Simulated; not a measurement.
**H on a two-dimensional sheet of WSe₂: an adsorbate moved over the surface**

How does the energy of H on a two-dimensional sheet of WSe₂ (3 atoms of substrate and one adsorbate in a 1 × 1 cell) change over two coordinates at once? A grid of runs gives the map.

Program: an electronic-structure code. Level of theory: DFT PBE+D3(BJ), scalar-relativistic, plane waves, PAW. These are calculated values, not measurements.

9 further runs of the same task are left out: 2 that didn't finish, 7 set aside as unsound or not needed.

**1. The starting structure**

Symmetry: P6_3/mmc, No. 194, hexagonal system. The conventional cell has a = 3.279 Å, b = 3.279 Å, c = 12.788 Å, α = 90.00°, β = 90.00°, γ = 120.00°. W (site symmetry -6m2) has 6 Se at 2.53 Å in its first shell of neighbours. Se (site symmetry 3m) has 3 W at 2.53 Å in its first shell of neighbours.

As a file:

```cif
data_structure
_symmetry_space_group_name_H-M 'P 1'
_symmetry_Int_Tables_number 1
_cell_length_a 3.2790
_cell_length_b 3.2790
_cell_length_c 12.7879
_cell_angle_alpha 90.000
_cell_angle_beta 90.000
_cell_angle_gamma 120.000
_cell_volume 119.07
loop_
_atom_site_label
_atom_site_type_symbol
_atom_site_fract_x
_atom_site_fract_y
_atom_site_fract_z
_atom_site_occupancy
W1 W 0.33333 0.66667 0.25000 1
W2 W 0.66667 0.33333 0.75000 1
Se1 Se 0.33333 0.66667 0.61829 1
Se2 Se 0.66667 0.33333 0.11829 1
Se3 Se 0.33333 0.66667 0.88171 1
Se4 Se 0.66667 0.33333 0.38171 1
```

It is the result of an earlier relaxation at this level (volume 19.85 Å³/atom; gap on the mesh: 1.00 eV).

**2. Plan of the scan**

Atoms count from 1 in the order of the input.

H is moved over the surface cell; relaxed at each place: the height of the adsorbate's atoms; substrate rigid; the origin of the map has the adsorbate above Se3.

First coordinate, position of H4 along the first surface vector, from above Se3: 6 values from 0.000 to 0.833, periodic. Second coordinate, position of H4 along the second surface vector, from above Se3: 6 values from 0.000 to 0.833, periodic.

Relaxed at each point: the height of the adsorbate's atoms; substrate rigid. Points are written as (first, second).

The two vectors of the plane (Å): (3.285, 0.000, 0.000); (-1.643, 2.845, 0.000).

Of the runs on the grid, 8 are shown in the steps below; the others differ only in the two coordinates.

**3. Point (0/6, 2/6) of the map's two axes**

The input, input.yaml:

```yaml
crystal:
  lattice:
    - [3.2854929709, 0.0, 0.0]
    - [-1.6427464855, 2.8453203767, 0.0]
    - [0.0, 0.0, 18.8693233387]
  atoms:
    - { symbol: Se, position: [0.3333333333, 0.6666666667, 0.2119842841] }
    - { symbol: W, position: [0.6666666667, 0.3333333333, 0.3012647336] }
    - { symbol: Se, position: [0.3333333333, 0.6666666667, 0.3905451831] }
    - { symbol: H, position: [0.3333333333, 1.0, 0.4513961151], spin: 1.0 }
basis:
  ecutwfc: 420
kpoints:
  mp_grid: { grid: [9, 9, 1] }
hamiltonian:
  xc: pbe
  pseudopotentials: { kind: paw, paw: { folder: soft_1 } }
  dispersion: d3bj
scf:
  occupations: { method: gaussian, width: 0.05 }
output:
  forces: true
  eigenvalues: true
  populations: true
magnetization:
  spin_polarized: true
relax:
  adjacent_minimum: "off"
  f_tol: 0.025
  max_steps: 16
  constraints: [{ sites: [0, 1, 2] }, { sites: [3], fix: xy }]
efield:
  axis: 3
  dipole_correction: true
  ramp_width: 0.04
```

Command:

```console
> dft run input.yaml --threads 2 --pin off --max-ram 6144MiB --backend cpu --events-out ev --progress --plain --runs-dir out
```

What it wrote:

```text
Warning: RAYON_NUM_THREADS=2 ignored (pool sized by the plan → 2); use --threads N
Engine: dft, aarch64-unknown-linux-gnu
Pseudopotentials: kind: paw
Pseudopotential: Se, paw, valence charge 16, recommended cutoff 420 eV (normal), <dir>
Pseudopotential: W, paw, valence charge 14, recommended cutoff 420 eV (normal), <dir>
Pseudopotential: H, paw, valence charge 1, recommended cutoff 420 eV (normal), <dir>
Functional definition: PBE
  parameter kappa = 0.804
  parameter beta = 0.06672455060314922
  exchange = pbe_x(kappa = kappa, mu = beta*pi^2/3)
  correlation = pbe_c(beta = beta)
Crystal: 4 atoms, lattice volume = 176.396 Å³
Basis set: ecut = 420 eV, 3519 PW (Γ), exchange–correlation on 48×48×256 points (8 copies of the dense FFT grid, shifted against one another)
Bands: 29, of which v1, the nominal top of the filled ones, is band 24 counted from 1 (23 counted from 0)
Symmetry: 1 space group operations
k-points: 41 of 81 (time reversal used)
Non-local potential: Se, projectors of the file, l = 0: 2, l = 1: 2, l = 2: 3, l = 3: 1
Non-local potential: W, projectors of the file, l = 0: 3, l = 1: 2, l = 2: 2, l = 3: 1
Non-local potential: H, projectors of the file, l = 0: 2, l = 1: 1
PAW form: soft (Blöchl's): semilocal exchange-correlation on the pseudo side does not see the compensation charge
PAW one-centre angular grid: Se, 590 points (default); XC on 64 Gauss nodes
PAW one-centre angular grid: W, 590 points (default); XC on 64 Gauss nodes
PAW one-centre angular grid: H, 110 points (default); XC on 64 Gauss nodes
Initial density: superposition of atomic densities (neutral atoms: chi_scale 0, normalization atom)
Starting moments: Σ|m| = 1 μB on 1 of 4 sites
Initial wavefunctions: pseudopotential atomic-orbital guess
Functional: x = pbe(κ = 0.804, μ = 0.2195149727645171), c = pbe(β = 0.06672455060314922)
SCF iter   1: F=—  HF=-21340.486053 eV  |F-HF|=—  |Δ(HF+E_count)|=         —  Δρ=1.48e-2 (↑1.21e-2 ↓1.48e-2)  dr2=1.47e0  dr2_m=1.21e-1  M=0.702 μB ∫|m|=0.754 μB  β_m=0.30  ethr=3.10e-3  p=0.000 e·Å  D=6.17e-6 V/Å  ΔV_dip=-0.00 eV  dr2_dipole=5.95e-2  V_vac-E_F(+/−)=5.24/5.24 eV  ⟨swp⟩=9.4  Hψ=11893  notcnv=0
efield: sawtooth ramp at fractional position 0.8117 (placed from the atoms, in the widest stretch of the axis that holds none; the zero of the levels goes with the place), width 0.0400; the density the first Hamiltonian is built on has a dipole p = 0.000 e·Å; the dipole correction subtracts the counter field D = 6.17e-6 V/Å, which shifts the + side's vacuum level by -0.00 eV against the − side's; the planar-averaged density in the ramp window peaks in size at 3.5e-6 e/Å³
preconditioner: auto → LDOS  [metal: Δε(μ)=0.025 eV  Ē_g=9.288 eV  σ=0.050 eV  W_gap=0.28  n_scr=12 (ndim 8)  ℏωp=12.2 eV  f_vac=0.613  D(μ)=1.68/eV (n_scr^D=6)]
spin=Collinear: LDOS preconditioning applied to the charge; magnetization (m = ρ↑ − ρ↓) channel mixes plain (no charge-response kernel on spin).
SCF iter   2: F=—  HF=-21340.494992 eV  |F-HF|=—  |Δ(HF+E_count)|=   8.94e-3  Δρ=1.20e-2 (↑8.53e-3 ↓1.20e-2)  dr2=5.80e-1  dr2_m=8.80e-2  M=0.620 μB ∫|m|=0.664 μB  β_m=0.30  ethr=3.10e-3  p=-0.011 e·Å  D=-1.10e-2 V/Å  ΔV_dip=0.21 eV  dr2_dipole=4.46e-2  V_vac-E_F(+/−)=4.99/4.78 eV  ⟨swp⟩=2.2  Hψ=3506  notcnv=0  defer=95  κ⁻¹=1.0e0(r=1)
preconditioner: auto → none  [insulator: Δε(μ)=0.076 eV  Ē_g=9.198 eV  σ=0.050 eV  W_gap=0.71  n_scr=12 (ndim 8)  ℏωp=12.2 eV  f_vac=0.614  D(μ)=1.00/eV (n_scr^D=6)  ε∞_Penn≈2.8]
SCF iter   3: F=—  HF=-21340.550740 eV  |F-HF|=—  |Δ(HF+E_count)|=   5.57e-2  Δρ=8.70e-3 (↑5.29e-3 ↓8.70e-3)  dr2=4.64e-1  dr2_m=6.34e-2  M=0.567 μB ∫|m|=0.603 μB  β_m=0.30  ethr=1.23e-3  p=0.046 e·Å  D=4.70e-2 V/Å  ΔV_dip=-0.89 eV  dr2_dipole=1.39e-1  V_vac-E_F(+/−)=4.00/4.89 eV  ⟨swp⟩=3.3  Hψ=3595  notcnv=0  defer=95  κ⁻¹=9.3e-2(r=2)
SCF iter   4: F=—  HF=-21340.575758 eV  |F-HF|=—  |Δ(HF+E_count)|=   2.50e-2  Δρ=6.64e-3 (↑4.53e-3 ↓6.64e-3)  dr2=4.15e-2  dr2_m=4.21e-2  M=0.537 μB ∫|m|=0.570 μB  β_m=0.30  ethr=9.88e-4  p=-0.002 e·Å  D=-2.34e-3 V/Å  ΔV_dip=0.04 eV  dr2_dipole=6.74e-3  V_vac-E_F(+/−)=4.26/4.22 eV  ⟨swp⟩=2.5  Hψ=3442  notcnv=0  defer=92  κ⁻¹=3.9e-3(r=3)
SCF iter   5: F=—  HF=-21340.613502 eV  |F-HF|=—  |Δ(HF+E_count)|=   3.77e-2  Δρ=4.67e-3 (↑4.23e-3 ↓4.67e-3)  dr2=2.00e-3  dr2_m=3.15e-2  M=0.475 μB ∫|m|=0.506 μB  β_m=0.30  ethr=8.83e-5  p=0.017 e·Å  D=1.71e-2 V/Å  ΔV_dip=-0.32 eV  dr2_dipole=1.19e-4  V_vac-E_F(+/−)=3.91/4.23 eV  ⟨swp⟩=2.4  Hψ=3419  notcnv=0  defer=92  κ⁻¹=4.3e-4(r=4)
SCF iter   6: F=—  HF=-21340.640257 eV  |F-HF|=—  |Δ(HF+E_count)|=   2.68e-2  Δρ=3.88e-3 (↑3.56e-3 ↓3.88e-3)  dr2=8.23e-4  dr2_m=2.21e-2  M=0.431 μB ∫|m|=0.460 μB  β_m=0.30  ethr=4.26e-6  p=0.016 e·Å  D=1.63e-2 V/Å  ΔV_dip=-0.31 eV  dr2_dipole=5.78e-5  V_vac-E_F(+/−)=3.92/4.22 eV  ⟨swp⟩=2.9  Hψ=3647  notcnv=0  defer=92  κ⁻¹=1.3e-4(r=5)
SCF iter   7: F=—  HF=-21340.658652 eV  |F-HF|=—  |Δ(HF+E_count)|=   1.84e-2  Δρ=3.15e-3 (↑3.09e-3 ↓3.15e-3)  dr2=2.69e-4  dr2_m=1.56e-2  M=0.388 μB ∫|m|=0.415 μB  β_m=0.30  ethr=1.75e-6  p=0.014 e·Å  D=1.47e-2 V/Å  ΔV_dip=-0.28 eV  dr2_dipole=7.17e-7  V_vac-E_F(+/−)=3.92/4.20 eV  ⟨swp⟩=3.0  Hψ=3504  notcnv=0  defer=92  κ⁻¹=5.7e-5(r=6)
SCF iter   8: F=—  HF=-21340.671503 eV  |F-HF|=—  |Δ(HF+E_count)|=   1.29e-2  Δρ=2.73e-3 (↑2.73e-3 ↓2.70e-3)  dr2=5.19e-5  dr2_m=1.19e-2  M=0.335 μB ∫|m|=0.362 μB  β_m=0.30  ethr=5.72e-7  p=0.013 e·Å  D=1.37e-2 V/Å  ΔV_dip=-0.26 eV  dr2_dipole=3.46e-7  V_vac-E_F(+/−)=3.94/4.20 eV  ⟨swp⟩=3.0  Hψ=3692  notcnv=0  defer=92  κ⁻¹=7.4e-6(r=7)
SCF iter   9: F=—  HF=-21340.681180 eV  |F-HF|=—  |Δ(HF+E_count)|=   9.68e-3  Δρ=2.45e-3 (↑2.45e-3 ↓2.44e-3)  dr2=4.52e-5  dr2_m=9.68e-3  M=0.277 μB ∫|m|=0.304 μB  β_m=0.30  ethr=3.32e-8  p=0.013 e·Å  D=1.37e-2 V/Å  ΔV_dip=-0.26 eV  dr2_dipole=6.20e-7  V_vac-E_F(+/−)=3.94/4.20 eV  ⟨swp⟩=15.8  Hψ=13732  notcnv=0  κ⁻¹=8.6e-7(r=8)
SCF iter  10: F=—  HF=-21340.689061 eV  |F-HF|=—  |Δ(HF+E_count)|=   7.88e-3  Δρ=2.28e-3 (↑2.28e-3 ↓2.26e-3)  dr2=1.39e-4  dr2_m=8.28e-3  M=0.219 μB ∫|m|=0.247 μB  β_m=0.66  ethr=9.62e-8  p=0.013 e·Å  D=1.37e-2 V/Å  ΔV_dip=-0.26 eV  dr2_dipole=1.09e-6  V_vac-E_F(+/−)=3.94/4.20 eV  ⟨swp⟩=3.0  Hψ=3969  notcnv=0
Mixer restart at iter 10: flushing history
spin-set hold released at iteration 10 (site moments contracting): the magnetisation degrees of freedom join the quasi-Newton model from the next iteration; the mixer history was flushed
SCF iter  11: F=—  HF=-21340.702682 eV  |F-HF|=—  |Δ(HF+E_count)|=   1.36e-2  Δρ=1.89e-3 (↑1.89e-3 ↓1.89e-3)  dr2=2.02e-4  dr2_m=5.71e-3  M=0.108 μB ∫|m|=0.142 μB  β_m=0.30  ethr=9.62e-8  p=0.013 e·Å  D=1.33e-2 V/Å  ΔV_dip=-0.25 eV  dr2_dipole=2.18e-6  V_vac-E_F(+/−)=3.95/4.20 eV  ⟨swp⟩=4.0  Hψ=5561  notcnv=0  defer=6  κ⁻¹=1.0e0(r=1)
density mixer auto → broyden: no gap read (density of states about μ 0.74 of a free-electron gas's, 12 screened modes)
SCF iter  12: F=—  HF=-21340.717018 eV  |F-HF|=—  |Δ(HF+E_count)|=   1.43e-2  Δρ=5.52e-4 (↑5.46e-4 ↓5.52e-4)  dr2=1.12e-3  dr2_m=4.45e-4  M=0.016 μB ∫|m|=0.037 μB  β_m=0.30  ethr=9.62e-8  p=0.015 e·Å  D=1.49e-2 V/Å  ΔV_dip=-0.28 eV  dr2_dipole=3.64e-4  V_vac-E_F(+/−)=3.94/4.22 eV  ⟨swp⟩=4.8  Hψ=6599  notcnv=0  defer=36  κ⁻¹=8.5e-2(r=2)
SCF iter  13: F=—  HF=-21340.718082 eV  |F-HF|=—  |Δ(HF+E_count)|=   1.06e-3  Δρ=4.01e-4 (↑4.01e-4 ↓3.95e-4)  dr2=3.87e-3  dr2_m=1.88e-4  M=0.008 μB ∫|m|=0.023 μB  β_m=0.67  ethr=9.62e-8  p=0.009 e·Å  D=8.80e-3 V/Å  ΔV_dip=-0.17 eV  dr2_dipole=1.49e-3  V_vac-E_F(+/−)=3.98/4.15 eV  ⟨swp⟩=3.2  Hψ=5176  notcnv=0  defer=78  κ⁻¹=2.3e-2(r=3)
SCF iter  14: F=—  HF=-21340.717835 eV  |F-HF|=—  |Δ(HF+E_count)|=   2.47e-4  Δρ=3.68e-4 (↑3.48e-4 ↓3.68e-4)  dr2=2.00e-5  dr2_m=2.01e-4  M=0.012 μB ∫|m|=0.024 μB  β_m=1.20  ethr=9.62e-8  p=0.013 e·Å  D=1.32e-2 V/Å  ΔV_dip=-0.25 eV  dr2_dipole=8.80e-7  V_vac-E_F(+/−)=3.95/4.20 eV  ⟨swp⟩=3.9  Hψ=5523  notcnv=0  defer=79  κ⁻¹=2.7e-3(r=4)
SCF iter  15: F=—  HF=-21340.718385 eV  |F-HF|=—  |Δ(HF+E_count)|=   5.51e-4  Δρ=1.23e-4 (↑1.23e-4 ↓1.08e-4)  dr2=1.81e-5  dr2_m=2.05e-5  M=0.004 μB ∫|m|=0.006 μB  β_m=0.98  ethr=3.32e-8  p=0.013 e·Å  D=1.31e-2 V/Å  ΔV_dip=-0.25 eV  dr2_dipole=3.98e-8  V_vac-E_F(+/−)=3.94/4.19 eV  ⟨swp⟩=12.5  Hψ=12799  notcnv=0  κ⁻¹=1.6e-3(r=5)
SCF iter  16: F=—  HF=-21340.718425 eV  |F-HF|=—  |Δ(HF+E_count)|=   3.96e-5  Δρ=4.99e-5 (↑4.69e-5 ↓4.99e-5)  dr2=1.45e-6  dr2_m=3.46e-6  M=0.001 μB ∫|m|=0.003 μB  β_m=1.20  ethr=3.32e-8  p=0.013 e·Å  D=1.32e-2 V/Å  ΔV_dip=-0.25 eV  dr2_dipole=1.76e-8  V_vac-E_F(+/−)=3.95/4.19 eV  ⟨swp⟩=5.9  Hψ=9908  notcnv=0  κ⁻¹=1.4e-4(r=6)
SCF iter  17: F=—  HF=-21340.718434 eV  |F-HF|=—  |Δ(HF+E_count)|=   9.51e-6  Δρ=1.78e-5 (↑1.78e-5 ↓1.64e-5)  dr2=3.17e-7  dr2_m=3.79e-7  M=0.001 μB ∫|m|=0.001 μB  β_m=1.19  ethr=3.09e-9  p=0.013 e·Å  D=1.31e-2 V/Å  ΔV_dip=-0.25 eV  dr2_dipole=6.55e-10  V_vac-E_F(+/−)=3.95/4.19 eV  ⟨swp⟩=6.2  Hψ=8992  notcnv=0  κ⁻¹=3.0e-5(r=7)
SCF iter  18: F=—  HF=-21340.718437 eV  |F-HF|=—  |Δ(HF+E_count)|=   2.46e-6  Δρ=5.00e-6 (↑4.84e-6 ↓5.00e-6)  dr2=2.93e-8  dr2_m=2.54e-8  M=-0.000 μB ∫|m|=0.000 μB  β_m=1.20  ethr=6.74e-10  p=0.013 e·Å  D=1.31e-2 V/Å  ΔV_dip=-0.25 eV  dr2_dipole=9.80e-12  V_vac-E_F(+/−)=3.95/4.19 eV  ⟨swp⟩=5.6  Hψ=8164  notcnv=0  κ⁻¹=1.7e-6(r=8)
SCF iter  19: F=-21340.718437 eV  HF=-21340.718437 eV  |F-HF|=1.85e-7  |Δ(HF+E_count)|=   2.68e-7  Δρ=2.46e-6 (↑2.46e-6 ↓2.23e-6)  dr2=5.18e-9  dr2_m=6.09e-9  M=-0.000 μB ∫|m|=0.000 μB  ethr=6.23e-11  p=0.013 e·Å  D=1.31e-2 V/Å  ΔV_dip=-0.25 eV  dr2_dipole=2.49e-12  V_vac-E_F(+/−)=3.95/4.19 eV  ⟨swp⟩=2.7  Hψ=5084  notcnv=0
WARN: the starting moments were not kept: the SCF closed with an absolute magnetisation of 8.4e-5 μB, where they sum to 1 μB in size (1 site). That is at most 0.1 of that sum. Measured as dr2_m measures the in/out step, that magnetisation stands 9.0e-10 eV from none, at or under the dr2_threshold of 1.6e-5 eV: it is no larger than a step whose dr2_m would equal this threshold. The system may hold no moment; this SCF shows only that its start led to no more than that. To try another start: raise the starting moments (crystal.atoms[].spin, magnetization.per_species, magnetization.initial_magnetization, or on a non-collinear deck that types none of these the spinor_matrix: blocks that start its atoms; where the total moment is fixed, keep their sum and leave initial_magnetization as it is; typed ones take the place of any that the run laid by itself, positive ones on a crystal's lanthanoids without a Hubbard term where scf.initial_density.shell_occupations: [] is typed) or, if the notice of its spin-set hold's release reads "site moments contracting" or "site moments show no strong build", lengthen the hold (scf.mixing.spin_hold: { on: { confirm: 4 } }). Each may lead to a state that holds a moment. A second SCF, from the converged charge density, with the starting moments and any scf.initial_density.shell_occupations laid on it anew, would have followed, and was not run: the deck does not ask for one (magnetization.retry_lost_moments is false, the default). To let it run, set magnetization.retry_lost_moments: true and run the deck again, where that key's refused combinations let it; where memory then withholds it, that run's warning says so.
SCF 1 converged in 19 iterations: F = -21340.718437 eV  dr2 = 5.18e-9
relax step   1: F+E_penalty+E_count = -21340.71843720 eV  Δ(F+E_penalty+E_count) = +0.000e0 eV  max|allowed force component| = 5.139e-1 eV/Å  Δτ_max = 0.0000 Å  (19 SCF iters, dr2 threshold 1.56e-5 eV, accepted)
[... 23 lines left out ...]
relax step   2: F+E_penalty+E_count = -21340.73875493 eV  Δ(F+E_penalty+E_count) = -2.032e-2 eV  max|allowed force component| = 1.938e-1 eV/Å  Δτ_max = 0.0581 Å  (9 SCF iters, dr2 threshold 1.65e-5 eV, accepted)
[... 18 lines left out ...]
relax step   3: F+E_penalty+E_count = -21340.74257602 eV  Δ(F+E_penalty+E_count) = -3.821e-3 eV  max|allowed force component| = 1.094e-2 eV/Å  Δτ_max = 0.0380 Å  (10 SCF iters, dr2 threshold 2.35e-6 eV, accepted)
[... 7 lines left out ...]
relax step   4: F+E_penalty+E_count = -21340.74257602 eV  Δ(F+E_penalty+E_count) = +3.529e-10 eV  max|allowed force component| = 1.094e-2 eV/Å  Δτ_max = 0.0000 Å  (2 SCF iters, accepted)
SCF converged after 2 iterations
Stability not checked: this state was not tested for a lower state beside it, because the mixer in use, unlike msr1, does not test its closes by its own steps (another_mixer; see scf.mixing.algorithm and scf.lower_state_search)
Magnetization: 0.0000 μB (23.5000 up, 23.5000 down)
Absolute magnetization: 0.0000 μB (∫|ρ↑−ρ↓|, with the PAW one-centre terms)
Spin contamination: 0.0000 ħ² per cell (⟨S²⟩ above its minimum at these occupations)
Per-site moments (μB) at R_I (Å): [(-6.037134020061982e-7, 1.046501982327199), (2.3248656805059993e-6, 1.046501982327199), (-1.6099807251407403e-7, 0.6837580923025612), (2.2850481723941744e-6, 0.6837580923025612)]
Free energy (F): -21340.742576 eV
Harris-Foulkes:  -21340.742576 eV  (|F-HF|=1.27e-9)
Internal energy: -21340.741744 eV  (E = F + TS)
E sigma→0 (E₀):  -21340.742160 eV
Entropy (-TS):   -0.000832 eV (-0.208 meV/atom)
Fermi energy:    1.960141 eV
Dipole field:    D = 0.002593 V/Å  (p = 0.002528 e·Å, saw-weighted, corrected)
Work function:   Φ+ = 4.1925 eV   Φ− = 4.2414 eV
Levels:          The Fermi level and band energies are counted from a zero that moves with the ramp; work functions are not
--- Per-component energies (eV) ---
  E_band       = -1388.384793
  E_kinetic    = 658.557408
  E_local      = -40360.579487  (includes V_loc(G=0)·N_el)
  E_nonlocal   = -732.626878
  E_hartree    = 20004.770986
  E_xc         = -447.202601
  E_vxc        = -424.317298  (∫ρ·V_xc dr)
  E_paw        = -12838.491297  (= ΣΔE_a)
  E_vpaw       = -539.019612  (= ΣTr[D̂ρ^β])
  E_aug_tail   = -0.001395  (compensation charges beyond the density's cutoff)
  E_efield     = 0.000003  (sawtooth field / dipole correction)
  E_vefield    = 0.062378  (∫n·V_field dr)
  E_ewald      = 12375.937318
  E_disp       = -1.105801  (pairwise vdW)
  E_smearing   = -0.000832  (= −TS)
  E_closure    = 0.000000  (closes the sum)
  Σ components = -21340.742576   (vs F -21340.742576, Δ=0.00e0)
--- Forces (eV/Å), atoms counted from 1 ---
  atom   1  Se     0.08703670     0.05706024    -0.06475331
  atom   2  W      0.61842375    -0.16165022    -1.06646062
  atom   3  Se    -0.33599713     0.38662444     1.12027346
  atom   4  H     -0.36946399    -0.28203521     0.01094127
  max |Σ_I F_I| component: 7.92e-7 eV/Å
--- Band table (eV; the first three rows and the last of 82) ---
  k-point 0 ↑: bands = ["-72.8498", "-47.2049", "-47.1820", "-47.1701", "-47.1006", "-47.0936", "-46.5105", "-46.5094", "-46.4784", "-46.4773", "-46.4646", "-37.1411", "-37.0047", "-36.9685", "-14.2886", "-12.8714", "-6.1724", "-2.7855", "-1.3771", "-1.3606", "-0.3263", "-0.2408", "0.2329", "2.9523", "3.7340", "4.0324", "4.1051", "4.1563", "5.6073"]
[... 3 lines left out ...]
--- Relaxed structure (4 steps of the walk, 4 accepted, 0 SCFs on fresh bases) ---
  F+E_penalty+E_count = -21340.74257602 eV   max|allowed force component| = 1.094e-2 eV/Å
  atoms:
    - { symbol: Se, position: [0.3333333333, 0.6666666667, 0.2119842841] }
    - { symbol: W, position: [0.6666666666999999, 0.3333333333, 0.3012647336] }
    - { symbol: Se, position: [0.3333333333, 0.6666666667, 0.3905451831] }
    - { symbol: H, position: [0.3333333332999999, 1.0, 0.45648723688823756] }
--- Löwdin populations: 4 sites ---
  site symbol       q [e]    m [muB]
     0     Se     16.0613    -0.0000
     1      W     13.7056     0.0000
     2     Se     15.9317    -0.0000
     3      H      1.0480     0.0000
  spilling = 0.005390 (of n_electrons = 47.000000)
```

Wall time 3.1 min (2 threads of Arm Neoverse N1, shared host); peak memory 0.63 GiB.

Relaxation path:

| step | energy from step 1 (eV/cell) | largest force component (eV/Å) |
| --- | --- | --- |
| 1 | 0.0000 | 0.5139 |
| 2 | -0.0203 | 0.1938 |
| 3 | -0.0241 | 0.0109 |
| 4 | -0.0241 | 0.0109 |

Step 1 is the start.

A dipole layer in the vacuum cancels the field that periodic copies would set up if the slab's two faces differ.

Atoms 1, 2, 3 (counted from 1; the input counts from 0) are held at their places.

This gives work function 4.19 eV (top face), 4.24 eV (bottom face).

**4. Grid point (2/6, 4/6) of the map's two axes**

input.yaml: that of step 3 with these lines changed.

```diff
@@ -9,3 +9,3 @@
     - { symbol: Se, position: [0.3333333333, 0.6666666667, 0.3905451831] }
-    - { symbol: H, position: [0.3333333333, 1.0, 0.4513961151], spin: 1.0 }
+    - { symbol: H, position: [0.6666666667, 1.3333333333, 0.4151503015], spin: 1.0 }
 basis:
```

Command:

```console
> dft run input.yaml --threads 2 --pin off --max-ram 6144MiB --backend cpu --events-out ev --progress --plain --runs-dir out
```

What it wrote (excerpt; [...] marks lines left out):

```text
[...]
relax step  10: F+E_penalty+E_count = -21340.48989905 eV  Δ(F+E_penalty+E_count) = -1.010e-4 eV  max|allowed force component| = 1.162e-4 eV/Å  Δτ_max = 0.0289 Å  (8 SCF iters, accepted)
SCF converged after 8 iterations
[...]
    - { symbol: W, position: [0.6666666666666666, 0.33333333333333326, 0.3012647336] }
    - { symbol: Se, position: [0.3333333333333333, 0.6666666666666666, 0.3905451831] }
    - { symbol: H, position: [0.6666666666666666, 1.3333333333333333, 0.49373376166515553] }
--- Löwdin populations: 4 sites ---
  site symbol       q [e]    m [muB]
     0     Se     16.0759     0.0045
     1      W     13.6410     0.0853
     2     Se     16.0468     0.0161
     3      H      1.0236     0.8842
  spilling = 0.004525 (of n_electrons = 47.000000)
```

Run time: 2.5 min. Hardware: 2 threads of Arm Neoverse N1, shared host; peak memory 0.46 GiB.

Over 10 steps the energy fell by 0.529 eV, and no atom moved more than 1.48 Å.

This gives gap on the mesh 0.93 eV; ionisation potential 5.25 eV (top face), 4.86 eV (bottom face); electron affinity 4.32 eV (top face), 3.93 eV (bottom face); dipole along +c -0.020 e·Å per cell.

(Part 1 of 4 ends here.)
